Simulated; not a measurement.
# GaN: biaxial against axial strain

The task, for GaN: strain the cell in the xy plane and along z independently.

Method: DFT PBEsol, scalar-relativistic, plane waves, PAW.

### 1 Starting point

Symmetry: F-43m, No. 216, cubic system. The conventional cell has a = 4.507 Å, b = 4.507 Å, c = 4.507 Å, α = 90.00°, β = 90.00°, γ = 90.00°. Ga (site symmetry -43m) is surrounded by 4 N at 1.95 Å. Around N (site symmetry -43m) lie 4 Ga at 1.95 Å.

As a file:

```xyz
2
Lattice="0.0000 2.2535 2.2535 2.2535 0.0000 2.2535 2.2535 2.2535 0.0000" Properties=species:S:1:pos:R:3 pbc="T T T"
Ga    0.0000    0.0000    0.0000
N     3.3803    3.3803    3.3803
```

It goes back to an entry of the Materials Project.

No relaxation comes first: the listed cell is the starting point.

### 2 Zero of energy

Reference values: F = -4122.8346 eV; pressure -1.11 GPa; largest force 0.000 eV/Å; gap on the mesh 1.66 eV. It was computed beforehand with the settings of the runs below.

### 3 Next: biaxial against axial strain

The cell is strained by p along both x and y and by q along z, with fractional coordinates fixed.

### 4 p = -0.080, q = -0.080

input.yaml reads:

```yaml
crystal:
  lattice:
    - [0.0, 2.0732205589, 2.0732205589]
    - [2.0732205589, 0.0, 2.0732205589]
    - [2.0732205589, 2.0732205589, 0.0]
  atoms:
    - { symbol: Ga, position: [0.0, 0.0, 0.0] }
    - { symbol: "N", position: [0.75, 0.75, 0.75] }
basis:
  ecutwfc: 420
kpoints:
  mp_grid: { grid: [10, 10, 10] }
hamiltonian:
  xc: pbesol
scf:
  occupations: { method: gaussian, width: 0.05 }
output:
  forces: true
  stress: true
  eigenvalues: true
```

Standard output (excerpt; [...] marks lines left out):

```text
Warning: RAYON_NUM_THREADS=1 ignored (pool sized by the plan → 1); use --threads N
[...]
Pseudopotentials: kind: paw
Pseudopotential: Ga, paw, valence charge 13, recommended cutoff 420 eV (normal), Ga.paw
Pseudopotential: N, paw, valence charge 5, recommended cutoff 420 eV (normal), N.paw
Functional definition: PBEsol
[...]
Crystal: 2 atoms, lattice volume = 17.822 Å³
Basis set: ecut = 420 eV, 339 PW (Γ), exchange–correlation on 40×40×40 points (8 copies of the dense FFT grid, shifted against one another)
Bands: 13, of which v1, the nominal top of the filled ones, is band 9 counted from 1 (8 counted from 0)
Symmetry: 24 space group operations
Space group: F-43m (ITA 216), of the structure as read, at distance tolerance 2.6e-5 Å
k-points: 47 of 1000 (time reversal used)
[...]
SCF iter   1: F=—  HF=-4121.876552 eV  |F-HF|=—  |Δ(HF+E_count)|=         —  Δρ=1.24e-2  dr2=2.30e-2  ethr=1.77e-3  ⟨swp⟩=4.9  Hψ=3402  notcnv=0
[...]
SCF iter   6: F=-4121.869192 eV  HF=-4121.869192 eV  |F-HF|=2.84e-9  |Δ(HF+E_count)|=   1.36e-8  Δρ=3.39e-6  dr2=7.34e-10  ethr=2.78e-10  ⟨swp⟩=4.8  Hψ=2642  notcnv=0
[...]
SCF converged after 6 iterations
Free energy (F): -4121.869192 eV
[...]
E sigma→0 (E₀):  -4121.869192 eV
Fermi energy:    15.500692 eV
[...]
--- Forces (eV/Å), atoms counted from 1 ---
  atom   1  Ga    -0.00000000    -0.00000000     0.00000000
  atom   2  N      0.00000000     0.00000000    -0.00000000
[...]
--- Stress (GPa, compression-positive) ---
       77.827175      -0.000000      -0.000000
       -0.000000      77.827175       0.000000
       -0.000000       0.000000      77.827175
  P = ⅓ Tr σ = 77.8272 GPa (778.272 kbar)
--- Band table (eV; the first three rows and the last of 47) ---
  k-point 0: bands = ["-4.5505", "-0.1963", "-0.1963", "-0.1963", "0.4718", "0.4718", "13.8867", "13.8867", "13.8867", "17.1138", "25.6591", "25.6591", "25.6591"]
[...]
```

Run time: 1.5 s. Hardware: 1 thread of an Arm CPU, shared host; peak memory 0.27 GiB.

### 5 At p = -0.080, q = 0.000

input.yaml: that of step 4 with these lines changed.

```diff
@@ -2,4 +2,4 @@
   lattice:
-    - [0.0, 2.0732205589, 2.0732205589]
-    - [2.0732205589, 0.0, 2.0732205589]
+    - [0.0, 2.0732205589, 2.2535006075]
+    - [2.0732205589, 0.0, 2.2535006075]
     - [2.0732205589, 2.0732205589, 0.0]
```

Standard output (excerpt; [...] marks lines left out):

```text
[...]
SCF converged after 6 iterations
Free energy (F): -4122.409819 eV
[...]
E sigma→0 (E₀):  -4122.409819 eV
Fermi energy:    13.725831 eV
[...]
--- Forces (eV/Å), atoms counted from 1 ---
  atom   1  Ga    -0.00000000    -0.00000000     0.00000000
  atom   2  N      0.00000000     0.00000000    -0.00000000
[...]
--- Stress (GPa, compression-positive) ---
       45.621167       0.000000       0.000000
        0.000000      45.621167       0.000000
       -0.000000       0.000000      34.890177
  P = ⅓ Tr σ = 42.0442 GPa (420.442 kbar)
--- Band table (eV; the first three rows and the last of 102) ---
  k-point 0: bands = ["-5.2078", "-1.5914", "-1.4660", "-1.4660", "-1.0116", "-0.9749", "11.9547", "12.4531", "12.4531", "14.9979", "23.5331", "23.5331", "23.7144"]
[...]
```

Wall time 2.7 s (1 thread of an Arm CPU, shared host); peak memory 0.3 GiB.

### 6 p = -0.080, q = 0.080

input.yaml: that of step 5 with these lines changed.

```diff
@@ -2,4 +2,4 @@
   lattice:
-    - [0.0, 2.0732205589, 2.2535006075]
-    - [2.0732205589, 0.0, 2.2535006075]
+    - [0.0, 2.0732205589, 2.4337806561]
+    - [2.0732205589, 0.0, 2.4337806561]
     - [2.0732205589, 2.0732205589, 0.0]
```

Standard output (excerpt; [...] marks lines left out):

```text
Warning: RAYON_NUM_THREADS=1 ignored (pool sized by the plan → 1); use --threads N
[...]
[... 4 set-up lines as earlier in the session ...]
[...]
Crystal: 2 atoms, lattice volume = 20.922 Å³
Basis set: ecut = 420 eV, 413 PW (Γ), exchange–correlation on 48×48×40 points (8 copies of the dense FFT grid, shifted against one another)
Bands: 13, of which v1, the nominal top of the filled ones, is band 9 counted from 1 (8 counted from 0)
Symmetry: 8 space group operations
Space group: I-4m2 (ITA 119), of the structure as read, at distance tolerance 2.8e-5 Å
k-points: 102 of 1000 (time reversal used)
[...]
SCF iter   1: F=—  HF=-4122.572053 eV  |F-HF|=—  |Δ(HF+E_count)|=         —  Δρ=1.19e-2  dr2=2.80e-2  ethr=1.77e-3  ⟨swp⟩=5.2  Hψ=7063  notcnv=0
[...]
SCF iter   6: F=-4122.563693 eV  HF=-4122.563693 eV  |F-HF|=2.74e-10  |Δ(HF+E_count)|=   1.10e-8  Δρ=3.88e-6  dr2=1.14e-9  ethr=4.12e-10  ⟨swp⟩=2.8  Hψ=4638  notcnv=0
[...]
SCF converged after 6 iterations
Free energy (F): -4122.563693 eV
[...]
E sigma→0 (E₀):  -4122.563693 eV
Fermi energy:    12.185206 eV
[...]
--- Forces (eV/Å), atoms counted from 1 ---
  atom   1  Ga    -0.00000000     0.00000000     0.00000000
  atom   2  N      0.00000000     0.00000000     0.00000000
[...]
--- Stress (GPa, compression-positive) ---
       26.052776      -0.000000       0.000000
        0.000000      26.052776       0.000000
       -0.000000       0.000000      -2.000143
  P = ⅓ Tr σ = 16.7018 GPa (167.018 kbar)
--- Band table (eV; the first three rows and the last of 102) ---
  k-point 0: bands = ["-5.7395", "-2.8532", "-2.6276", "-2.6276", "-2.3381", "-2.3015", "10.2299", "11.2932", "11.2932", "13.0762", "21.7651", "21.7651", "22.1040"]
[...]
```

Wall time 2.9 s (1 thread of an Arm CPU, shared host); peak memory 0.31 GiB.

### 7 p = 0.000, q = -0.080

input.yaml: that of step 6 with these lines changed.

```diff
@@ -2,5 +2,5 @@
   lattice:
-    - [0.0, 2.0732205589, 2.4337806561]
-    - [2.0732205589, 0.0, 2.4337806561]
-    - [2.0732205589, 2.0732205589, 0.0]
+    - [0.0, 2.2535006075, 2.0732205589]
+    - [2.2535006075, 0.0, 2.0732205589]
+    - [2.2535006075, 2.2535006075, 0.0]
   atoms:
```

Standard output (excerpt; [...] marks lines left out):

```text
[...]
SCF converged after 6 iterations
Free energy (F): -4122.720431 eV
[...]
E sigma→0 (E₀):  -4122.720431 eV
Fermi energy:    12.044277 eV
[...]
--- Forces (eV/Å), atoms counted from 1 ---
  atom   1  Ga     0.00000000     0.00000000     0.00000000
  atom   2  N     -0.00000000    -0.00000000    -0.00000000
[...]
--- Stress (GPa, compression-positive) ---
       14.109203       0.000000      -0.000000
        0.000000      14.109203      -0.000000
       -0.000000      -0.000000      21.521013
  P = ⅓ Tr σ = 16.5798 GPa (165.798 kbar)
--- Band table (eV; the first three rows and the last of 102) ---
  k-point 0: bands = ["-5.8283", "-2.7957", "-2.7957", "-2.7049", "-2.3733", "-2.3522", "10.7202", "10.7202", "11.0660", "13.0226", "21.4752", "21.6839", "21.6839"]
[...]
```

Run time: 2.7 s. Hardware: 1 thread of an Arm CPU, shared host; peak memory 0.31 GiB.

### 8 At p = 0.000, q = 0.080

input.yaml: that of step 7 with these lines changed.

```diff
@@ -2,4 +2,4 @@
   lattice:
-    - [0.0, 2.2535006075, 2.0732205589]
-    - [2.2535006075, 0.0, 2.0732205589]
+    - [0.0, 2.2535006075, 2.4337806561]
+    - [2.2535006075, 0.0, 2.4337806561]
     - [2.2535006075, 2.2535006075, 0.0]
```

Standard output (excerpt; [...] marks lines left out):

```text
[...]
SCF converged after 6 iterations
Free energy (F): -4122.705988 eV
[...]
E sigma→0 (E₀):  -4122.705988 eV
Fermi energy:    9.028964 eV
[...]
--- Forces (eV/Å), atoms counted from 1 ---
  atom   1  Ga    -0.00000000    -0.00000000    -0.00000000
  atom   2  N      0.00000000     0.00000000     0.00000000
[...]
--- Stress (GPa, compression-positive) ---
       -9.453058       0.000000      -0.000000
        0.000000      -9.453058       0.000000
        0.000000       0.000000     -20.899323
  P = ⅓ Tr σ = -13.2685 GPa (-132.685 kbar)
--- Band table (eV; the first three rows and the last of 102) ---
  k-point 0: bands = ["-6.8986", "-5.1033", "-5.0264", "-5.0264", "-4.8090", "-4.8038", "8.1208", "8.5187", "8.5187", "9.5376", "18.0826", "18.0826", "18.2822"]
[...]
```

Wall time 3 s (1 thread of an Arm CPU, shared host); peak memory 0.32 GiB.

### 9 At p = 0.080, q = -0.080

input.yaml: that of step 8 with these lines changed.

```diff
@@ -2,5 +2,5 @@
   lattice:
-    - [0.0, 2.2535006075, 2.4337806561]
-    - [2.2535006075, 0.0, 2.4337806561]
-    - [2.2535006075, 2.2535006075, 0.0]
+    - [0.0, 2.4337806561, 2.0732205589]
+    - [2.4337806561, 0.0, 2.0732205589]
+    - [2.4337806561, 2.4337806561, 0.0]
   atoms:
```

Standard output (excerpt; [...] marks lines left out):

```text
[...]
SCF converged after 6 iterations
Free energy (F): -4122.625240 eV
[...]
E sigma→0 (E₀):  -4122.625240 eV
Fermi energy:    9.236587 eV
[...]
--- Forces (eV/Å), atoms counted from 1 ---
  atom   1  Ga    -0.00000000     0.00000000    -0.00000000
  atom   2  N      0.00000000     0.00000000     0.00000000
[...]
--- Stress (GPa, compression-positive) ---
      -18.554486       0.000000      -0.000000
        0.000000     -18.554486       0.000000
       -0.000000       0.000000      -3.488470
  P = ⅓ Tr σ = -13.5325 GPa (-135.325 kbar)
--- Band table (eV; the first three rows and the last of 102) ---
  k-point 0: bands = ["-6.8246", "-5.0225", "-5.0225", "-4.8980", "-4.7501", "-4.7439", "8.2941", "8.2941", "8.8460", "9.6271", "18.1186", "18.5692", "18.5692"]
[...]
```

Run time: 3.2 s. Hardware: 1 thread of an Arm CPU, shared host; peak memory 0.32 GiB.

### 10 p = 0.080, q = 0.000

input.yaml: that of step 9 with these lines changed.

```diff
@@ -2,4 +2,4 @@
   lattice:
-    - [0.0, 2.4337806561, 2.0732205589]
-    - [2.4337806561, 0.0, 2.0732205589]
+    - [0.0, 2.4337806561, 2.2535006075]
+    - [2.4337806561, 0.0, 2.2535006075]
     - [2.4337806561, 2.4337806561, 0.0]
```

Standard output (excerpt; [...] marks lines left out):

```text
[...]
SCF converged after 6 iterations
Free energy (F): -4122.496383 eV
[...]
E sigma→0 (E₀):  -4122.496383 eV
Fermi energy:    7.785673 eV
[...]
--- Forces (eV/Å), atoms counted from 1 ---
  atom   1  Ga    -0.00000000     0.00000000     0.00000000
  atom   2  N      0.00000000     0.00000000     0.00000000
[...]
--- Stress (GPa, compression-positive) ---
      -24.141386      -0.000000       0.000000
       -0.000000     -24.141386       0.000000
        0.000000       0.000000     -15.596324
  P = ⅓ Tr σ = -21.2930 GPa (-212.930 kbar)
--- Band table (eV; the first three rows and the last of 102) ---
  k-point 0: bands = ["-7.3662", "-6.0959", "-6.0959", "-6.0375", "-5.8882", "-5.8827", "7.2538", "7.2538", "7.5439", "8.0275", "16.5040", "16.7264", "16.7264"]
[...]
```

Run time: 3.3 s. Hardware: 1 thread of an Arm CPU, shared host; peak memory 0.32 GiB.

### 11 p = 0.080, q = 0.080

input.yaml: that of step 10 with these lines changed.

```diff
@@ -2,4 +2,4 @@
   lattice:
-    - [0.0, 2.4337806561, 2.2535006075]
-    - [2.4337806561, 0.0, 2.2535006075]
+    - [0.0, 2.4337806561, 2.4337806561]
+    - [2.4337806561, 0.0, 2.4337806561]
     - [2.4337806561, 2.4337806561, 0.0]
```

Standard output (excerpt; [...] marks lines left out):

```text
Warning: RAYON_NUM_THREADS=1 ignored (pool sized by the plan → 1); use --threads N
[...]
[... 4 set-up lines as earlier in the session ...]
[...]
Crystal: 2 atoms, lattice volume = 28.832 Å³
Basis set: ecut = 420 eV, 537 PW (Γ), exchange–correlation on 48×48×48 points (8 copies of the dense FFT grid, shifted against one another)
Bands: 13, of which v1, the nominal top of the filled ones, is band 9 counted from 1 (8 counted from 0)
[... 1 set-up line as earlier in the session ...]
Space group: F-43m (ITA 216), of the structure as read, at distance tolerance 3.1e-5 Å
k-points: 47 of 1000 (time reversal used)
[...]
SCF iter   1: F=—  HF=-4122.228961 eV  |F-HF|=—  |Δ(HF+E_count)|=         —  Δρ=1.29e-2  dr2=5.10e-2  ethr=1.77e-3  ⟨swp⟩=5.3  Hψ=3191  notcnv=0
[...]
SCF iter   6: F=-4122.216053 eV  HF=-4122.216053 eV  |F-HF|=2.14e-9  |Δ(HF+E_count)|=   2.35e-7  Δρ=5.19e-6  dr2=4.01e-9  ethr=5.56e-10  ⟨swp⟩=5.0  Hψ=2682  notcnv=0
[...]
SCF converged after 6 iterations
Free energy (F): -4122.216053 eV
[...]
E sigma→0 (E₀):  -4122.216053 eV
Entropy (-TS):   -0.000000 eV (-0.000 meV/atom)
Fermi energy:    6.516119 eV
[...]
--- Forces (eV/Å), atoms counted from 1 ---
  atom   1  Ga    -0.00000000     0.00000000     0.00000000
  atom   2  N      0.00000000    -0.00000000     0.00000000
[...]
--- Stress (GPa, compression-positive) ---
      -26.207351      -0.000000      -0.000000
       -0.000000     -26.207351       0.000000
       -0.000000       0.000000     -26.207351
  P = ⅓ Tr σ = -26.2074 GPa (-262.074 kbar)
--- Band table (eV; the first three rows and the last of 47) ---
  k-point 0: bands = ["-7.8173", "-7.0466", "-7.0466", "-7.0466", "-6.8974", "-6.8974", "6.3938", "6.3938", "6.3938", "6.6275", "15.2141", "15.2141", "15.2141"]
[...]
```

Wall time 1.8 s (1 thread of an Arm CPU, shared host); peak memory 0.29 GiB.

### 12 At p = -0.080, q = -0.040

input.yaml: that of step 11 with these lines changed.

```diff
@@ -2,5 +2,5 @@
   lattice:
-    - [0.0, 2.4337806561, 2.4337806561]
-    - [2.4337806561, 0.0, 2.4337806561]
-    - [2.4337806561, 2.4337806561, 0.0]
+    - [0.0, 2.0732205589, 2.1633605832]
+    - [2.0732205589, 0.0, 2.1633605832]
+    - [2.0732205589, 2.0732205589, 0.0]
   atoms:
```

Standard output (excerpt; [...] marks lines left out):

```text
Warning: RAYON_NUM_THREADS=1 ignored (pool sized by the plan → 1); use --threads N
[...]
[... 4 set-up lines as earlier in the session ...]
[...]
Crystal: 2 atoms, lattice volume = 18.597 Å³
Basis set: ecut = 420 eV, 347 PW (Γ), exchange–correlation on 48×48×40 points (8 copies of the dense FFT grid, shifted against one another)
Bands: 13, of which v1, the nominal top of the filled ones, is band 9 counted from 1 (8 counted from 0)
[... 1 set-up line as earlier in the session ...]
Space group: I-4m2 (ITA 119), of the structure as read, at distance tolerance 2.6e-5 Å
k-points: 102 of 1000 (time reversal used)
[...]
SCF iter   1: F=—  HF=-4122.198918 eV  |F-HF|=—  |Δ(HF+E_count)|=         —  Δρ=1.20e-2  dr2=2.33e-2  ethr=1.77e-3  ⟨swp⟩=4.9  Hψ=7307  notcnv=0
[...]
SCF iter   6: F=-4122.191491 eV  HF=-4122.191491 eV  |F-HF|=2.07e-9  |Δ(HF+E_count)|=   1.29e-8  Δρ=3.37e-6  dr2=7.75e-10  ethr=1.12e-10  ⟨swp⟩=2.3  Hψ=4850  notcnv=0
[...]
SCF converged after 6 iterations
Free energy (F): -4122.191491 eV
[...]
E sigma→0 (E₀):  -4122.191491 eV
Fermi energy:    14.578065 eV
[...]
--- Forces (eV/Å), atoms counted from 1 ---
  atom   1  Ga    -0.00000000     0.00000000     0.00000000
  atom   2  N      0.00000000     0.00000000     0.00000000
[...]
--- Stress (GPa, compression-positive) ---
       59.833520      -0.000000       0.000000
       -0.000000      59.833520       0.000000
        0.000000       0.000000      55.650853
  P = ⅓ Tr σ = 58.4393 GPa (584.393 kbar)
--- Band table (eV; the first three rows and the last of 102) ---
  k-point 0: bands = ["-4.8967", "-0.9134", "-0.8477", "-0.8477", "-0.2922", "-0.2682", "12.8944", "13.1329", "13.1329", "16.0226", "24.5447", "24.5447", "24.6337"]
[...]
```

It took 2.8 s on 1 thread of an Arm CPU, shared host; peak memory 0.3 GiB.

### 13 p = -0.080, q = 0.040

input.yaml: that of step 12 with these lines changed.

```diff
@@ -2,4 +2,4 @@
   lattice:
-    - [0.0, 2.0732205589, 2.1633605832]
-    - [2.0732205589, 0.0, 2.1633605832]
+    - [0.0, 2.0732205589, 2.3436406318]
+    - [2.0732205589, 0.0, 2.3436406318]
     - [2.0732205589, 2.0732205589, 0.0]
```

Standard output (excerpt; [...] marks lines left out):

```text
Warning: RAYON_NUM_THREADS=1 ignored (pool sized by the plan → 1); use --threads N
[...]
[... 4 set-up lines as earlier in the session ...]
[...]
Crystal: 2 atoms, lattice volume = 20.147 Å³
Basis set: ecut = 420 eV, 371 PW (Γ), exchange–correlation on 48×48×40 points (8 copies of the dense FFT grid, shifted against one another)
Bands: 13, of which v1, the nominal top of the filled ones, is band 9 counted from 1 (8 counted from 0)
[... 1 set-up line as earlier in the session ...]
Space group: I-4m2 (ITA 119), of the structure as read, at distance tolerance 2.7e-5 Å
k-points: 102 of 1000 (time reversal used)
[...]
SCF iter   1: F=—  HF=-4122.539277 eV  |F-HF|=—  |Δ(HF+E_count)|=         —  Δρ=1.18e-2  dr2=2.58e-2  ethr=1.77e-3  ⟨swp⟩=5.0  Hψ=7081  notcnv=0
[...]
SCF iter   6: F=-4122.531411 eV  HF=-4122.531411 eV  |F-HF|=1.14e-10  |Δ(HF+E_count)|=   9.29e-9  Δρ=3.58e-6  dr2=9.66e-10  ethr=3.45e-10  ⟨swp⟩=2.6  Hψ=4470  notcnv=0
[...]
SCF converged after 6 iterations
Free energy (F): -4122.531411 eV
[...]
E sigma→0 (E₀):  -4122.531411 eV
Fermi energy:    12.932294 eV
[...]
--- Forces (eV/Å), atoms counted from 1 ---
  atom   1  Ga    -0.00000000    -0.00000000     0.00000000
  atom   2  N      0.00000000    -0.00000000    -0.00000000
[...]
--- Stress (GPa, compression-positive) ---
       34.542071       0.000000       0.000000
        0.000000      34.542071       0.000000
        0.000000       0.000000      15.633299
  P = ⅓ Tr σ = 28.2391 GPa (282.391 kbar)
--- Band table (eV; the first three rows and the last of 102) ---
  k-point 0: bands = ["-5.4874", "-2.2363", "-2.0577", "-2.0577", "-1.6920", "-1.6517", "11.0685", "11.8428", "11.8428", "14.0210", "22.6105", "22.6105", "22.8780"]
[...]
```

Run time: 2.7 s. Hardware: 1 thread of an Arm CPU, shared host; peak memory 0.3 GiB.

### 14 p = -0.040, q = -0.080

input.yaml: that of step 13 with these lines changed.

```diff
@@ -2,5 +2,5 @@
   lattice:
-    - [0.0, 2.0732205589, 2.3436406318]
-    - [2.0732205589, 0.0, 2.3436406318]
-    - [2.0732205589, 2.0732205589, 0.0]
+    - [0.0, 2.1633605832, 2.0732205589]
+    - [2.1633605832, 0.0, 2.0732205589]
+    - [2.1633605832, 2.1633605832, 0.0]
   atoms:
```

Standard output (excerpt; [...] marks lines left out):

```text
Warning: RAYON_NUM_THREADS=1 ignored (pool sized by the plan → 1); use --threads N
[...]
[... 4 set-up lines as earlier in the session ...]
[...]
Crystal: 2 atoms, lattice volume = 19.406 Å³
Basis set: ecut = 420 eV, 371 PW (Γ), exchange–correlation on 48×48×48 points (8 copies of the dense FFT grid, shifted against one another)
Bands: 13, of which v1, the nominal top of the filled ones, is band 9 counted from 1 (8 counted from 0)
[... 2 set-up lines as earlier in the session ...]
k-points: 102 of 1000 (time reversal used)
[...]
SCF iter   1: F=—  HF=-4122.452842 eV  |F-HF|=—  |Δ(HF+E_count)|=         —  Δρ=1.19e-2  dr2=2.43e-2  ethr=1.77e-3  ⟨swp⟩=5.0  Hψ=7161  notcnv=0
[...]
SCF iter   6: F=-4122.445263 eV  HF=-4122.445263 eV  |F-HF|=2.06e-10  |Δ(HF+E_count)|=   3.47e-8  Δρ=2.64e-6  dr2=5.46e-10  ethr=8.11e-11  ⟨swp⟩=2.0  Hψ=4533  notcnv=0
[...]
SCF converged after 6 iterations
Free energy (F): -4122.445263 eV
[...]
E sigma→0 (E₀):  -4122.445263 eV
Fermi energy:    13.678671 eV
[...]
--- Forces (eV/Å), atoms counted from 1 ---
  atom   1  Ga    -0.00000000    -0.00000000     0.00000000
  atom   2  N      0.00000000     0.00000000     0.00000000
[...]
--- Stress (GPa, compression-positive) ---
       40.931196       0.000000       0.000000
        0.000000      40.931196       0.000000
       -0.000000       0.000000      44.300883
  P = ⅓ Tr σ = 42.0544 GPa (420.544 kbar)
--- Band table (eV; the first three rows and the last of 102) ---
  k-point 0: bands = ["-5.2322", "-1.5485", "-1.5485", "-1.4930", "-1.0171", "-0.9985", "12.1944", "12.1944", "12.3913", "14.9661", "23.4482", "23.5440", "23.5440"]
[...]
```

It took 2.7 s on 1 thread of an Arm CPU, shared host; peak memory 0.3 GiB.

### 15 Point p = -0.040, q = 0.000

input.yaml: that of step 14 with these lines changed.

```diff
@@ -2,4 +2,4 @@
   lattice:
-    - [0.0, 2.1633605832, 2.0732205589]
-    - [2.1633605832, 0.0, 2.0732205589]
+    - [0.0, 2.1633605832, 2.2535006075]
+    - [2.1633605832, 0.0, 2.2535006075]
     - [2.1633605832, 2.1633605832, 0.0]
```

Standard output (excerpt; [...] marks lines left out):

```text
[...]
SCF converged after 6 iterations
Free energy (F): -4122.744683 eV
[...]
E sigma→0 (E₀):  -4122.744683 eV
Fermi energy:    11.934314 eV
[...]
--- Forces (eV/Å), atoms counted from 1 ---
  atom   1  Ga     0.00000000    -0.00000000     0.00000000
  atom   2  N     -0.00000000    -0.00000000    -0.00000000
[...]
--- Stress (GPa, compression-positive) ---
       18.397692       0.000000      -0.000000
       -0.000000      18.397692      -0.000000
       -0.000000      -0.000000      13.183071
  P = ⅓ Tr σ = 16.6595 GPa (166.595 kbar)
--- Band table (eV; the first three rows and the last of 102) ---
  k-point 0: bands = ["-5.8507", "-2.8228", "-2.7716", "-2.7716", "-2.3845", "-2.3751", "10.6660", "10.8804", "10.8804", "12.9874", "21.4989", "21.4989", "21.5985"]
[...]
```

It took 2.7 s on 1 thread of an Arm CPU, shared host; peak memory 0.31 GiB.

[end of part 1 of 2]
